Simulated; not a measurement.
# ScAl: scans of the energy surface, part 2 of 2

This session takes ScAl and sets out to break the symmetry and see whether a relaxation comes back and disturb the structure and relax it again.

DFT PBEsol, scalar-relativistic, plane waves, PAW. The steps go on from the part before.

### 8 The disturbed cell, one point

File input.yaml:

```yaml
crystal:
  lattice:
    - [3.3444038937, 0.0, 0.0]
    - [0.0, 3.3444038937, 0.0]
    - [0.0, 0.0, 3.3444038937]
  atoms:
    - { symbol: Sc, position: [0.5039080528, 0.495330549, 0.4990097515] }
    - { symbol: Al, position: [-0.0039080528, 0.004669451, 0.0009902485] }
basis:
  ecutwfc: 420
kpoints:
  mp_grid: { grid: [10, 10, 10] }
hamiltonian:
  xc: pbesol
scf:
  occupations: { method: gaussian, width: 0.15 }
output:
  forces: true
  stress: true
  eigenvalues: true
  write_density: true
  write_potential: true
  elf: true
  volumetric_format: npy
```

Launch:

```
> dft run input.yaml --threads 2 --pin off --max-ram 5120MiB --backend cpu --events-out ev --progress --plain --runs-dir out
```

The program printed:

```text
Warning: RAYON_NUM_THREADS=2 ignored (pool sized by the plan → 2); use --threads N
Engine: dft, x86_64-unknown-linux-gnu
Pseudopotentials: kind: paw
Pseudopotential: Sc, paw, valence charge 11, recommended cutoff 420 eV (normal), Sc.paw
Pseudopotential: Al, paw, valence charge 3, recommended cutoff 420 eV (normal), Al.paw
Functional definition: PBEsol
  exchange = pbesol_x
  correlation = pbesol_c
Crystal: 2 atoms, lattice volume = 37.407 Å³
Basis set: ecut = 420 eV, 739 PW (Γ), exchange–correlation on 48×48×48 points (8 copies of the dense FFT grid, shifted against one another)
Bands: 11, of which v1, the nominal top of the filled ones, is band 7 counted from 1 (6 counted from 0)
Symmetry: 1 space group operations
Space group: P1 (ITA 1), of the structure as read, at distance tolerance 3.3e-5 Å
k-points: 504 of 1000 (time reversal used)
Non-local potential: Sc, projectors of the file, l = 0: 3, l = 1: 2, l = 2: 3, l = 3: 1
Non-local potential: Al, projectors of the file, l = 0: 2, l = 1: 2, l = 2: 1
PAW form: soft (Blöchl's): semilocal exchange-correlation on the pseudo side does not see the compensation charge
PAW frozen core: Sc, regenerated for the run's functional, and the local potential with it (the file was generated under x = pbe(κ = 0.804, μ = 0.2195149727645171), c = pbe(β = 0.06672455060314922))
PAW frozen core: Al, regenerated for the run's functional, and the local potential with it (the file was generated under x = pbe(κ = 0.804, μ = 0.2195149727645171), c = pbe(β = 0.06672455060314922))
PAW one-centre angular grid: Sc, 590 points (default); XC on 64 Gauss nodes
PAW one-centre angular grid: Al, 110 points (default); XC on 64 Gauss nodes
Initial density: superposition of atomic densities (neutral atoms: chi_scale 0, normalization atom), corrected by the library's trained network
Initial wavefunctions: pseudopotential atomic-orbital guess
Functional: x = pbesol(κ = 0.804, μ = 0.12345679012345678), c = pbesol(β = 0.046)
SCF iter   1: F=—  HF=-2636.852727 eV  |F-HF|=—  |Δ(HF+E_count)|=         —  Δρ=2.55e-3  dr2=3.33e-3  ethr=1.77e-3  ⟨swp⟩=5.0  Hψ=29278  notcnv=0
preconditioner: auto → none  [metal: Δε(μ)=0.039 eV  Ē_g=5.042 eV  σ=0.150 eV  W_gap=0.15  n_scr=6 (ndim 8)  ℏωp=14.9 eV  f_vac=0.000  D(μ)=0.75/eV (n_scr^D=6)  sad-step TF]
SCF iter   2: F=—  HF=-2636.851712 eV  |F-HF|=—  |Δ(HF+E_count)|=   1.02e-3  Δρ=1.58e-3  dr2=1.44e-3  ethr=2.38e-5  ⟨swp⟩=1.0  Hψ=9603  notcnv=0
SCF iter   3: F=—  HF=-2636.851238 eV  |F-HF|=—  |Δ(HF+E_count)|=   4.74e-4  Δρ=5.54e-4  dr2=1.66e-4  ethr=1.03e-5  ⟨swp⟩=2.0  Hψ=7084  notcnv=0
SCF iter   4: F=—  HF=-2636.851189 eV  |F-HF|=—  |Δ(HF+E_count)|=   4.91e-5  Δρ=8.96e-5  dr2=3.62e-6  ethr=1.19e-6  ⟨swp⟩=2.9  Hψ=9251  notcnv=0
SCF iter   5: F=—  HF=-2636.851192 eV  |F-HF|=—  |Δ(HF+E_count)|=   3.26e-6  Δρ=2.07e-5  dr2=1.84e-7  ethr=2.59e-8  ⟨swp⟩=2.4  Hψ=7778  notcnv=0
SCF iter   6: F=-2636.851192 eV  HF=-2636.851192 eV  |F-HF|=5.38e-9  |Δ(HF+E_count)|=   6.68e-8  Δρ=3.99e-6  dr2=6.75e-9  ethr=7.14e-10  ⟨swp⟩=6.6  Hψ=27425  notcnv=0
SCF 1 converged in 6 iterations: F = -2636.851192 eV  dr2 = 6.75e-9
SCF converged after 6 iterations
Free energy (F): -2636.851192 eV
Harris-Foulkes:  -2636.851192 eV  (|F-HF|=5.38e-9)
Internal energy: -2636.842756 eV  (E = F + TS)
E sigma→0 (E₀):  -2636.846974 eV
Entropy (-TS):   -0.008436 eV (-4.218 meV/atom)
Fermi energy:    9.810413 eV
--- Per-component energies (eV) ---
  E_band       = -147.254928
  E_kinetic    = 285.330947
  E_local      = -908.622797  (includes V_loc(G=0)·N_el)
  E_nonlocal   = 94.934414
  E_hartree    = 329.932487
  E_xc         = -143.423931
  E_vxc        = -158.615675  (∫ρ·V_xc dr)
  E_paw        = -1387.188277  (= ΣΔE_a)
  E_vpaw       = -120.145135  (= ΣTr[D̂ρ^β])
  E_aug_tail   = 0.000009  (compensation charges beyond the density's cutoff)
  E_ewald      = -907.953771
  E_core_change = 0.148164  (= ΣΔE_core)
  E_smearing   = -0.008436  (= −TS)
  E_closure    = 0.000000  (closes the sum)
  Σ components = -2636.851192   (vs F -2636.851192, Δ=0.00e0)
--- Forces (eV/Å), atoms counted from 1 ---
  atom   1  Sc    -0.13710497     0.16373051     0.03478191
  atom   2  Al     0.13710281    -0.16372774    -0.03478132
  max |Σ_I F_I| component: 2.77e-6 eV/Å
--- Stress (GPa, compression-positive) ---
        0.068541      -0.049610      -0.010544
       -0.049610       0.063518       0.012586
       -0.010544       0.012586       0.079609
  P = ⅓ Tr σ = 0.0706 GPa (0.706 kbar)
--- Band table (eV; the first three rows and the last of 504) ---
  k-point 0: bands = ["-39.3612", "-18.0375", "-18.0372", "-18.0371", "1.2609", "9.0883", "9.0886", "12.5754", "12.5781", "12.5814", "13.6249"]
  k-point 1: bands = ["-39.3596", "-18.0565", "-18.0357", "-18.0354", "1.4066", "8.9432", "9.1626", "12.1387", "12.1426", "12.6025", "13.2432"]
  k-point 2: bands = ["-39.3555", "-18.1067", "-18.0313", "-18.0309", "1.8346", "8.3546", "9.3708", "11.5206", "11.5228", "12.6609", "12.8569"]
  k-point 503: bands = ["-39.3128", "-18.1803", "-18.1801", "-18.1799", "7.1967", "7.1989", "7.1997", "9.4505", "12.7582", "12.7597", "12.7604"]
```

It took 3.5 s on 2 threads of AMD EPYC 9R45 (Zen 5), shared host; peak memory 0.61 GiB.

Axes a, b and c in the maps are those of this run's conventional cell (a, b, c = 4.730, 4.730, 3.344 Å).

Density in a lattice plane of the grid's cell (edges 4.73 and 3.34 Å, at 0.000 of the third edge), which holds Sc and Al.

Ten even steps from ' ' (0.06 e/Å³) to '@' (7.38 e/Å³):
```
                                                
                                                
                                                
                    ..::::::..                  
                  ..--++**++==::                
                ..--**%%@@@@##--..              
                ..==##@@@@@@%%==..              
                ..--**%%@@@@##--..              
                  ..--++****==::                
                    ..::::::..                  
                                                
                                                
                                                
                                                
```
Columns run along the first of these edges and rows up along the second, over one cell in 24 and 14 even steps from the bottom left corner. Atoms in the plane (fractional): Sc at (0.50, 0.50), Al at (1.00, 0.00).

ELF in the same plane.

Ten even steps from '0' (0.00) to '9' (0.77):
```
210268765432223457886101
012477653111111235777421
556776421123332112467765
998875211368886411257889
999863113799889841136899
999852116985358962125899
999752127982017972125799
999862116985348962125899
999863113799889841136899
998875211368886411257889
456776421123432112467765
012477643111111235777411
210268765322223457886101
430168876543334568885103
```
Columns run along the first of these edges and rows up along the second, over one cell in 24 and 14 even steps from the bottom left corner. Atoms in the plane (fractional): Sc at (0.50, 0.50), Al at (1.00, 0.00).

Both are smooth fields of the valence electrons: close to the nuclei they are not physical.

The highest ELF values outside the cores: 0.78 beside Al, off the lines to its neighbours, 1.1 Å from Al.

### 9 Relaxing from there

input.yaml, as its differences from that of step 8:

```diff
@@ -20,5 +20,6 @@
   eigenvalues: true
-  write_density: true
-  write_potential: true
-  elf: true
-  volumetric_format: npy
+relax:
+  adjacent_minimum: "off"
+  f_tol: 0.01
+  max_steps: 80
+  cell: { stress_tol: 0.1 }
```

Launch:

```
> dft run input.yaml --threads 2 --pin off --max-ram 5120MiB --backend cpu --events-out ev --progress --plain --runs-dir out
```

The program printed:

```text
Warning: RAYON_NUM_THREADS=2 ignored (pool sized by the plan → 2); use --threads N
[... 7 set-up lines as earlier in the session ...]
Crystal: 2 atoms, lattice volume = 37.407 Å³
Basis set: ecut = 420 eV, 739 PW (Γ), exchange–correlation on 48×48×48 points (8 copies of the dense FFT grid, shifted against one another)
Bands: 11, of which v1, the nominal top of the filled ones, is band 7 counted from 1 (6 counted from 0)
[... 2 set-up lines as earlier in the session ...]
k-points: 504 of 1000 (time reversal used)
[... 10 set-up lines as earlier in the session ...]
SCF iter   1: F=—  HF=-2636.852727 eV  |F-HF|=—  |Δ(HF+E_count)|=         —  Δρ=2.55e-3  dr2=3.33e-3  ethr=1.77e-3  ⟨swp⟩=5.0  Hψ=29278  notcnv=0
preconditioner: auto → none  [metal: Δε(μ)=0.039 eV  Ē_g=5.042 eV  σ=0.150 eV  W_gap=0.15  n_scr=6 (ndim 8)  ℏωp=14.9 eV  f_vac=0.000  D(μ)=0.75/eV (n_scr^D=6)  sad-step TF]
SCF iter   2: F=—  HF=-2636.851712 eV  |F-HF|=—  |Δ(HF+E_count)|=   1.02e-3  Δρ=1.58e-3  dr2=1.44e-3  ethr=2.38e-5  ⟨swp⟩=1.0  Hψ=9603  notcnv=0
SCF iter   3: F=—  HF=-2636.851238 eV  |F-HF|=—  |Δ(HF+E_count)|=   4.73e-4  Δρ=5.54e-4  dr2=1.66e-4  ethr=1.03e-5  ⟨swp⟩=2.0  Hψ=7084  notcnv=0
SCF iter   4: F=—  HF=-2636.851189 eV  |F-HF|=—  |Δ(HF+E_count)|=   4.91e-5  Δρ=8.96e-5  dr2=3.62e-6  ethr=1.19e-6  ⟨swp⟩=2.9  Hψ=9251  notcnv=0
SCF iter   5: F=—  HF=-2636.851192 eV  |F-HF|=—  |Δ(HF+E_count)|=   3.15e-6  Δρ=2.07e-5  dr2=1.84e-7  ethr=2.59e-8  ⟨swp⟩=2.4  Hψ=7788  notcnv=0
SCF iter   6: F=-2636.851192 eV  HF=-2636.851192 eV  |F-HF|=5.37e-9  |Δ(HF+E_count)|=   6.68e-8  Δρ=3.98e-6  dr2=6.73e-9  ethr=7.14e-10  ⟨swp⟩=4.2  Hψ=17647  notcnv=0
SCF 1 converged in 6 iterations: F = -2636.851192 eV  dr2 = 6.73e-9
relax step   1: F+E_penalty+E_count = -2636.85119235 eV  Δ(F+E_penalty+E_count) = +0.000e0 eV  max|allowed force component| = 1.637e-1 eV/Å  Δτ_max = 0.0000 Å  P = +0.071 GPa  Ω = 37.407 Å³  (6 SCF iters, dr2 threshold 1.00e-7 eV, accepted)
Crystal: 2 atoms, lattice volume = 37.363 Å³
[... 2 set-up lines as earlier in the session ...]
iter 1 solved again at ethr=4.54e-5 eV; its pass at ethr=3.10e-3 eV (dr2=6.36e-3 eV) is discarded
SCF iter   1: F=—  HF=-2636.854487 eV  |F-HF|=—  |Δ(HF+E_count)|=         —  Δρ=2.95e-3  dr2=6.42e-3  ethr=4.54e-5  ⟨swp⟩=1.0  Hψ=34866  notcnv=0
preconditioner: auto → none  [metal: Δε(μ)=0.034 eV  Ē_g=5.060 eV  σ=0.150 eV  W_gap=0.13  n_scr=6 (ndim 8)  ℏωp=14.9 eV  f_vac=0.000  D(μ)=0.75/eV (n_scr^D=6)]
SCF iter   2: F=—  HF=-2636.852289 eV  |F-HF|=—  |Δ(HF+E_count)|=   2.20e-3  Δρ=7.59e-4  dr2=1.57e-4  ethr=4.54e-5  ⟨swp⟩=2.0  Hψ=6898  notcnv=0
SCF iter   3: F=—  HF=-2636.852253 eV  |F-HF|=—  |Δ(HF+E_count)|=   3.58e-5  Δρ=1.85e-4  dr2=8.04e-6  ethr=1.12e-6  ⟨swp⟩=2.5  Hψ=8603  notcnv=0
SCF iter   4: F=—  HF=-2636.852254 eV  |F-HF|=—  |Δ(HF+E_count)|=   1.18e-6  Δρ=6.20e-5  dr2=7.89e-7  ethr=5.74e-8  ⟨swp⟩=1.1  Hψ=5724  notcnv=0
SCF iter   5: F=—  HF=-2636.852255 eV  |F-HF|=—  |Δ(HF+E_count)|=   2.99e-7  Δρ=2.17e-5  dr2=2.67e-7  ethr=1.43e-9  ⟨swp⟩=5.0  Hψ=25085  notcnv=0
SCF iter   6: F=-2636.852254 eV  HF=-2636.852254 eV  |F-HF|=1.06e-10  |Δ(HF+E_count)|=   7.97e-8  Δρ=2.49e-6  dr2=1.23e-9  ethr=1.43e-9  ⟨swp⟩=4.5  Hψ=22961  notcnv=0
SCF 2 converged in 6 iterations: F = -2636.852254 eV  dr2 = 1.23e-9
relax step   2: F+E_penalty+E_count = -2636.85225448 eV  Δ(F+E_penalty+E_count) = -1.062e-3 eV  max|allowed force component| = 1.426e-1 eV/Å  Δτ_max = 0.0384 Å  P = +0.157 GPa  Ω = 37.363 Å³  energy of the carried Pulay correction = +9.563e-6 eV  (6 SCF iters, dr2 threshold 2.00e-7 eV, accepted)
Crystal: 2 atoms, lattice volume = 37.443 Å³
iter 1 solved again at ethr=1.00e-5 eV; its pass at ethr=3.10e-3 eV (dr2=1.40e-3 eV) is discarded
SCF iter   1: F=—  HF=-2636.856117 eV  |F-HF|=—  |Δ(HF+E_count)|=         —  Δρ=1.38e-3  dr2=1.40e-3  ethr=1.00e-5  ⟨swp⟩=1.5  Hψ=33984  notcnv=0
preconditioner: auto → none  [metal: Δε(μ)=0.036 eV  Ē_g=5.053 eV  σ=0.150 eV  W_gap=0.14  n_scr=6 (ndim 8)  ℏωp=14.9 eV  f_vac=0.000  D(μ)=0.75/eV (n_scr^D=6)]
SCF iter   2: F=—  HF=-2636.855639 eV  |F-HF|=—  |Δ(HF+E_count)|=   4.78e-4  Δρ=3.57e-4  dr2=3.55e-5  ethr=1.00e-5  ⟨swp⟩=2.0  Hψ=6880  notcnv=0
SCF iter   3: F=—  HF=-2636.855634 eV  |F-HF|=—  |Δ(HF+E_count)|=   5.31e-6  Δρ=8.87e-5  dr2=1.90e-6  ethr=2.53e-7  ⟨swp⟩=2.5  Hψ=8551  notcnv=0
SCF iter   4: F=—  HF=-2636.855634 eV  |F-HF|=—  |Δ(HF+E_count)|=   2.27e-7  Δρ=3.11e-5  dr2=2.35e-7  ethr=1.43e-9  ⟨swp⟩=5.0  Hψ=24314  notcnv=0
SCF iter   5: F=-2636.855634 eV  HF=-2636.855634 eV  |F-HF|=1.43e-7  |Δ(HF+E_count)|=   7.48e-8  Δρ=1.68e-5  dr2=1.60e-7  ethr=1.43e-9  ⟨swp⟩=4.9  Hψ=23302  notcnv=0
SCF 3 converged in 5 iterations: F = -2636.855634 eV  dr2 = 1.60e-7
relax step   3: F+E_penalty+E_count = -2636.85563401 eV  Δ(F+E_penalty+E_count) = -3.380e-3 eV  max|allowed force component| = 6.281e-4 eV/Å  Δτ_max = 0.0179 Å  P = -0.058 GPa  Ω = 37.443 Å³  energy of the carried Pulay correction = -7.764e-6 eV  (5 SCF iters, dr2 threshold 2.00e-7 eV, accepted)
Crystal: 2 atoms, lattice volume = 37.415 Å³
iter 1 solved again at ethr=3.79e-9 eV; its pass at ethr=3.10e-3 eV (dr2=5.30e-7 eV) is discarded
SCF iter   1: F=—  HF=-2636.855647 eV  |F-HF|=—  |Δ(HF+E_count)|=         —  Δρ=4.14e-5  dr2=6.25e-7  ethr=3.79e-9  ⟨swp⟩=2.0  Hψ=36477  notcnv=0
preconditioner: auto → none  [metal: Δε(μ)=0.038 eV  Ē_g=5.055 eV  σ=0.150 eV  W_gap=0.14  n_scr=6 (ndim 8)  ℏωp=14.9 eV  f_vac=0.000  D(μ)=0.75/eV (n_scr^D=6)]
SCF iter   2: F=—  HF=-2636.855651 eV  |F-HF|=—  |Δ(HF+E_count)|=   4.21e-6  Δρ=1.90e-5  dr2=1.32e-7  ethr=3.79e-9  ⟨swp⟩=2.1  Hψ=7308  notcnv=0
SCF iter   3: F=-2636.855651 eV  HF=-2636.855651 eV  |F-HF|=2.61e-8  |Δ(HF+E_count)|=   2.72e-8  Δρ=9.27e-6  dr2=3.40e-8  ethr=3.06e-10  ⟨swp⟩=5.0  Hψ=23969  notcnv=0
SCF 4 converged in 3 iterations: F = -2636.855651 eV  dr2 = 3.40e-8
relax step   4: F+E_penalty+E_count = -2636.85565112 eV  Δ(F+E_penalty+E_count) = -1.712e-5 eV  max|allowed force component| = 4.615e-4 eV/Å  Δτ_max = 0.0000 Å  P = +0.004 GPa  Ω = 37.415 Å³  energy of the carried Pulay correction = -1.745e-6 eV  (3 SCF iters, dr2 threshold 4.28e-8 eV, accepted)
[... 1 set-up line as earlier in the session ...]
iter 1 solved again at ethr=5.44e-9 eV; its pass at ethr=3.10e-3 eV (dr2=7.62e-7 eV) is discarded
SCF iter   1: F=—  HF=-2636.855647 eV  |F-HF|=—  |Δ(HF+E_count)|=         —  Δρ=9.37e-6  dr2=3.72e-8  ethr=5.44e-9  ⟨swp⟩=3.0  Hψ=47129  notcnv=0
SCF iter   2: F=—  HF=-2636.855651 eV  |F-HF|=—  |Δ(HF+E_count)|=   4.37e-6  Δρ=5.30e-6  dr2=1.35e-8  ethr=2.66e-10  ⟨swp⟩=2.7  Hψ=8885  notcnv=0
SCF iter   3: F=—  HF=-2636.855651 eV  |F-HF|=—  |Δ(HF+E_count)|=   3.30e-9  Δρ=2.35e-6  dr2=1.18e-9  ethr=9.62e-11  ⟨swp⟩=2.5  Hψ=8002  notcnv=0
SCF iter   4: F=-2636.855651 eV  HF=-2636.855651 eV  |F-HF|=1.91e-11  |Δ(HF+E_count)|=  1.31e-10  Δρ=2.74e-7  dr2=3.08e-11  ethr=1.00e-12  ⟨swp⟩=2.5  Hψ=18353  notcnv=0
SCF 5 converged in 4 iterations: F = -2636.855651 eV  dr2 = 3.08e-11
relax step   5: F+E_penalty+E_count = -2636.85565130 eV  Δ(F+E_penalty+E_count) = -1.745e-7 eV  max|allowed force component| = 4.604e-4 eV/Å  Δτ_max = 0.0000 Å  P = +0.004 GPa  Ω = 37.415 Å³  stress off target by 1.42e-2 GPa  SCF on the basis re-selected at this cell (its energy is not comparable with the rows above)  (4 SCF iters)
basis re-selected at this cell: Δ(F+E_penalty+E_count) = -1.745e-7 eV, ΔP = +0.000 GPa vs the last step (what re-selecting the basis moved, of the pressure what is left beyond the Pulay correction that the steps carried, after the strain that the cell walked since its last selection, with what the two solves' SCF thresholds leave and, on support functions, any second-order correction that the steps lacked; it is no measure of the basis error at this ecutwfc). This SCF's stress stands 1.42e-2 GPa from its target on what of the cell is left free (relax.cell.stress_tol is 1.00e-1 GPa) and its largest allowed force component is 4.60e-4 eV/Å (relax.f_tol is 1.00e-2 eV/Å): within both
SCF converged after 4 iterations
Free energy (F): -2636.855651 eV
Harris-Foulkes:  -2636.855651 eV  (|F-HF|=1.91e-11)
Internal energy: -2636.847214 eV  (E = F + TS)
E sigma→0 (E₀):  -2636.851433 eV
Entropy (-TS):   -0.008437 eV (-4.219 meV/atom)
Fermi energy:    9.808867 eV
--- Per-component energies (eV) ---
  E_band       = -147.293652
  E_kinetic    = 285.311331
  E_local      = -908.608355  (includes V_loc(G=0)·N_el)
  E_nonlocal   = 94.923295
  E_hartree    = 329.913441
  E_xc         = -143.417994
  E_vxc        = -158.608066  (∫ρ·V_xc dr)
  E_paw        = -1387.183475  (= ΣΔE_a)
  E_vpaw       = -120.138829  (= ΣTr[D̂ρ^β])
  E_aug_tail   = 0.000009  (compensation charges beyond the density's cutoff)
  E_ewald      = -907.933630
  E_core_change = 0.148164  (= ΣΔE_core)
  E_smearing   = -0.008437  (= −TS)
  E_closure    = 0.000000  (closes the sum)
  Σ components = -2636.855651   (vs F -2636.855651, Δ=0.00e0)
--- Forces (eV/Å), atoms counted from 1 ---
  atom   1  Sc    -0.00038290     0.00046042     0.00009601
  atom   2  Al     0.00038286    -0.00046038    -0.00009600
  max |Σ_I F_I| component: 3.70e-8 eV/Å
--- Stress (GPa, compression-positive) ---
        0.004295      -0.008642      -0.001805
       -0.008642       0.005494       0.002165
       -0.001805       0.002165       0.001726
  P = ⅓ Tr σ = 0.0038 GPa (0.038 kbar)
--- Band table (eV; the first three rows and the last of 504) ---
  k-point 0: bands = ["-39.3647", "-18.0407", "-18.0406", "-18.0405", "1.2590", "9.0879", "9.0882", "12.5773", "12.5777", "12.5780", "13.6170"]
  k-point 1: bands = ["-39.3632", "-18.0600", "-18.0389", "-18.0388", "1.4046", "8.9421", "9.1624", "12.1384", "12.1390", "12.6000", "13.2405"]
  k-point 2: bands = ["-39.3590", "-18.1101", "-18.0344", "-18.0343", "1.8324", "8.3526", "9.3705", "11.5188", "11.5195", "12.6586", "12.8548"]
  k-point 503: bands = ["-39.3163", "-18.1833", "-18.1833", "-18.1833", "7.1969", "7.1971", "7.1972", "9.4451", "12.7565", "12.7567", "12.7577"]
--- Relaxed structure (4 steps of the walk, 4 accepted, 1 SCFs on fresh bases) ---
  F+E_penalty+E_count = -2636.85565130 eV   max|allowed force component| = 4.604e-4 eV/Å   (the final SCF, on the basis selected at the relaxed cell)
  cell:  # Å, volume = 37.4154 Å³
    - [3.3445989941056817, 0.00015120789451452408, 3.155904479370413e-5]
    - [0.00015120789451452408, 3.3444793120334997, -3.78884767543249e-5]
    - [3.155904479370413e-5, -3.78884767543249e-5, 3.3448565976069418]
  atoms:
    - { symbol: Sc, position: [0.5000109347743016, 0.4999868494273346, 0.4999972587500048] }
    - { symbol: Al, position: [-1.093477430167402e-5, 1.3150572665372972e-5, 2.7412499950623402e-6] }
```

Wall time 16 s (2 threads of AMD EPYC 9R45 (Zen 5), shared host); peak memory 0.65 GiB.

The steps of the relaxation:

```
step  energy from step 1 (eV/cell)  largest force component (eV/Å)  pressure (GPa)  volume (Å³)
   1                        0.0000                          0.1637            0.07        37.41
   2                       -0.0011                          0.1426            0.16        37.36
   3                       -0.0044                          0.0006           -0.06        37.44
   4                       -0.0045                          0.0005            0.00        37.42
   5                       -0.0045                          0.0005            0.00        37.42
```

Step 1 is the start. Step 5 repeats the geometry before it on a plane-wave basis chosen anew for that cell, so its energy need not be comparable with the rows above.

Lengths and angles in the start's conventional setting:

|  | before | after | change |
| --- | --- | --- | --- |
| a (Å) | 4.730 | 4.730 | 0.0 % |
| b (Å) | 4.730 | 4.730 | 0.0 % |
| c (Å) | 3.344 | 3.345 | 0.0 % |
| volume (Å³/atom) | 18.70 | 18.71 | 0.0 % |
| shortest distance (Å) | 2.859 | 2.896 | +1.3 % |
| space group (0.01 Å) | Cm | Pm-3m | changed |

### 10 What came out

What follows sums up all 2 parts. Changes of volume or cell count from the first structure of part 1.

| quantity | value |
| --- | --- |
| cost of the disturbance (test of stability by relaxation, step 3) | 29.4 meV/atom |
| end of the relaxation, from the reference (test of stability by relaxation, step 3) | -0.0 meV/atom |
| final space group (test of stability by relaxation, step 3) | Pm-3m (tolerance 0.05 Å; reference Pm-3m) |
| volume change (test of stability by relaxation, step 3) | +0.03 % |
| cost of the disturbance (symmetry broken, then relaxed, step 7) | 2.2 meV/atom |
| end of the relaxation, from the reference (symmetry broken, then relaxed, step 7) | +0.0 meV/atom |
| final space group (symmetry broken, then relaxed, step 7) | Pm-3m (tolerance 0.05 Å; reference Pm-3m) |
| volume change (symmetry broken, then relaxed, step 7) | +0.02 % |

**Reading.** Test of stability by relaxation, step 3: it comes back to the reference (within 1.5 meV/atom), so the structure resists this disturbance. Symmetry broken, then relaxed, step 7: it comes back to the reference (within 1.5 meV/atom), so the structure resists this disturbance.
